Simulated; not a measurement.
# LiPd3: energies, forces and stress near the listed structure

How do energy, forces, pressure and gap of LiPd3 change under further strains and shifts? Each case is one self-consistent run.

Program: an electronic-structure code. Level of theory: DFT PBE, scalar-relativistic, plane waves, PAW. These are calculated values, not measurements.

**1. The system as given**

It takes space group Pm-3m (No. 221, cubic). Conventional cell: a = 3.850 Å, b = 3.850 Å, c = 3.850 Å, α = 90.00°, β = 90.00°, γ = 90.00°. Li (site symmetry m-3m) has 12 Pd at 2.72 Å as nearest neighbours. Pd (site symmetry 4/mmm) has 8 Pd at 2.72 Å and 4 Li at 2.72 Å as nearest neighbours.

As a file:

```cif
data_structure
_symmetry_space_group_name_H-M 'P 1'
_symmetry_Int_Tables_number 1
_cell_length_a 3.8500
_cell_length_b 3.8500
_cell_length_c 3.8500
_cell_angle_alpha 90.000
_cell_angle_beta 90.000
_cell_angle_gamma 90.000
_cell_volume 57.07
loop_
_atom_site_label
_atom_site_type_symbol
_atom_site_fract_x
_atom_site_fract_y
_atom_site_fract_z
_atom_site_occupancy
Li1 Li 0.00000 0.00000 0.00000 1
Pd1 Pd 0.00000 0.50000 0.50000 1
Pd2 Pd 0.50000 0.00000 0.50000 1
Pd3 Pd 0.50000 0.50000 0.00000 1
```

The structure comes from the Materials Project (structure only).

**2. A distortion of lower symmetry**

What differs from the listed cell: strain xx, yy, zz, yz, xz, xy = +0.4, +0.4, +0.4, +1.0, -1.0, -1.0 %.

Contents of input.yaml:

```yaml
crystal:
  lattice:
    - [3.8672067578, -0.0384999727, -0.0384999727]
    - [-0.0384999727, 3.8672067578, 0.0384999727]
    - [-0.0384999727, 0.0384999727, 3.8672067578]
  atoms:
    - { symbol: Li, position: [0.0, 0.0, 0.0] }
    - { symbol: Pd, position: [0.0, 0.5, 0.5] }
    - { symbol: Pd, position: [0.5, 0.0, 0.5] }
    - { symbol: Pd, position: [0.5, 0.5, 0.0] }
basis:
  ecutwfc: 420
kpoints:
  mp_grid: { grid: [9, 9, 9] }
hamiltonian:
  xc: pbe
scf:
  occupations: { method: gaussian, width: 0.1 }
output:
  forces: true
  stress: true
  eigenvalues: true
```

Log, cut to the lines that bear on the results:

```text
Warning: RAYON_NUM_THREADS=1 ignored (pool sized by the plan → 1); use --threads N
[...]
Pseudopotentials: kind: paw
Pseudopotential: Li, paw, valence charge 3, recommended cutoff 420 eV (normal), Li.paw
Pseudopotential: Pd, paw, valence charge 18, recommended cutoff 420 eV (normal), Pd.paw
Functional definition: PBE
[...]
Crystal: 4 atoms, lattice volume = 57.818 Å³
Basis set: ecut = 420 eV, 1159 PW (Γ), exchange–correlation on 54×54×54 points (8 copies of the dense FFT grid, shifted against one another)
Bands: 35, of which v1, the nominal top of the filled ones, is band 29 counted from 1 (28 counted from 0)
Symmetry: 12 space group operations
Space group: R-3m (ITA 166), of the structure as read, at distance tolerance 3.9e-5 Å
k-points: 85 of 729
[...]
SCF iter   1: F=—  HF=-21124.301394 eV  |F-HF|=—  |Δ(HF+E_count)|=         —  Δρ=4.59e-3  dr2=7.12e-3  ethr=1.77e-3  ⟨swp⟩=5.6  Hψ=11727  notcnv=0  defer=21
[...]
SCF iter   7: F=-21124.300499 eV  HF=-21124.300499 eV  |F-HF|=1.92e-9  |Δ(HF+E_count)|=   2.06e-8  Δρ=2.92e-6  dr2=7.01e-9  ethr=1.75e-10  ⟨swp⟩=6.5  Hψ=9467  notcnv=0
[...]
SCF converged after 7 iterations
Free energy (F): -21124.300499 eV
[...]
E sigma→0 (E₀):  -21124.291070 eV
Entropy (-TS):   -0.018858 eV (-4.715 meV/atom)
Fermi energy:    15.488309 eV
[...]
--- Forces (eV/Å), atoms counted from 1 ---
  atom   1  Li     0.00000000     0.00000000    -0.00000000
  atom   2  Pd    -0.00000000    -0.00000000    -0.00000000
  atom   3  Pd     0.00000000     0.00000000     0.00000000
  atom   4  Pd    -0.00000000    -0.00000000    -0.00000000
[...]
--- Stress (GPa, compression-positive) ---
        1.682231       1.346716       1.346716
        1.346716       1.682231      -1.346716
        1.346716      -1.346716       1.682231
  P = ⅓ Tr σ = 1.6822 GPa (16.822 kbar)
--- Band table (eV; the first three rows and the last of 85) ---
[...]
```

Run time: 3.4 s. Hardware: 1 thread of an x86-64 CPU, shared host; peak memory 0.46 GiB.

**3. A distortion of lower symmetry**

What differs from the listed cell: strain xx, yy, zz, yz, xz, xy = -2.6, -2.6, -2.6, -4.0, +4.0, +4.0 %; atoms moved by 0.03 Å root mean square, at most 0.03 Å.

Contents of input.yaml:

```yaml
crystal:
  lattice:
    - [3.7483573421, 0.1539998908, 0.1539998908]
    - [0.1539998908, 3.7483573421, -0.1539998908]
    - [0.1539998908, -0.1539998908, 3.7483573421]
  atoms:
    - { symbol: Li, position: [0.0001234227, -0.0001234227, -0.0001234227] }
    - { symbol: Pd, position: [0.0005309876, 0.5066693976, 0.4939850127] }
    - { symbol: Pd, position: [0.5060149873, -0.0005309876, 0.5066693976] }
    - { symbol: Pd, position: [0.4933306024, 0.4939850127, -0.0005309876] }
basis:
  ecutwfc: 420
kpoints:
  mp_grid: { grid: [12, 12, 12] }
hamiltonian:
  xc: pbe
scf:
  occupations: { method: gaussian, width: 0.1 }
output:
  forces: true
  stress: true
  eigenvalues: true
```

Log, cut to the lines that bear on the results:

```text
Warning: RAYON_NUM_THREADS=1 ignored (pool sized by the plan → 1); use --threads N
[...]
[... 4 set-up lines as earlier in the session ...]
[...]
Crystal: 4 atoms, lattice volume = 52.391 Å³
Basis set: ecut = 420 eV, 1051 PW (Γ), exchange–correlation on 54×54×54 points (8 copies of the dense FFT grid, shifted against one another)
Bands: 35, of which v1, the nominal top of the filled ones, is band 29 counted from 1 (28 counted from 0)
Symmetry: 3 space group operations
Space group: R3 (ITA 146), of the structure as read, at distance tolerance 3.7e-5 Å
k-points: 294 of 1728 (time reversal used)
[...]
SCF iter   1: F=—  HF=-21123.674739 eV  |F-HF|=—  |Δ(HF+E_count)|=         —  Δρ=7.82e-3  dr2=9.70e-3  ethr=1.77e-3  ⟨swp⟩=5.5  Hψ=40523  notcnv=0  defer=94
[...]
SCF iter   6: F=-21123.672185 eV  HF=-21123.672185 eV  |F-HF|=4.77e-10  |Δ(HF+E_count)|=   5.06e-8  Δρ=4.65e-6  dr2=9.40e-9  ethr=1.75e-10  ⟨swp⟩=7.4  Hψ=38148  notcnv=0
[...]
SCF converged after 6 iterations
Free energy (F): -21123.672185 eV
[...]
E sigma→0 (E₀):  -21123.665734 eV
Entropy (-TS):   -0.012902 eV (-3.225 meV/atom)
Fermi energy:    17.698306 eV
[...]
--- Forces (eV/Å), atoms counted from 1 ---
  atom   1  Li    -0.01080849     0.01080849     0.01080849
  atom   2  Pd    -0.03018199    -0.39163124     0.35063947
  atom   3  Pd    -0.35063947     0.03018199    -0.39163124
  atom   4  Pd     0.39163124     0.35063947     0.03018199
[...]
--- Stress (GPa, compression-positive) ---
       20.903737      -7.383396      -7.383396
       -7.383396      20.903737       7.383396
       -7.383396       7.383396      20.903737
  P = ⅓ Tr σ = 20.9037 GPa (209.037 kbar)
--- Band table (eV; the first three rows and the last of 294) ---
[...]
```

Run time: 19 s. Hardware: 1 thread of an x86-64 CPU, shared host; peak memory 0.73 GiB.

**4. Summary of results**

```
step                            case  energy (meV/atom)  pressure (GPa)  largest force (eV/Å)  gap on the mesh (eV)
   2  a distortion of lower symmetry               +0.0             1.7                  0.00                  0.00
   3  a distortion of lower symmetry            +156.3*            20.9                  0.53                  0.00
```

Energies are counted from step 2, with the smearing taken to zero; a star marks another k mesh, which can shift energies by itself, so starred rows don't rank against the others. A gap of 0.00 means none on the mesh at this level.

**Reading.** Among the distorted cells of the listed formula and level the largest force, 0.53 eV/Å, comes in step 3, shared by 3 atoms. The distorted cells of the listed formula and level show no gap on the mesh.
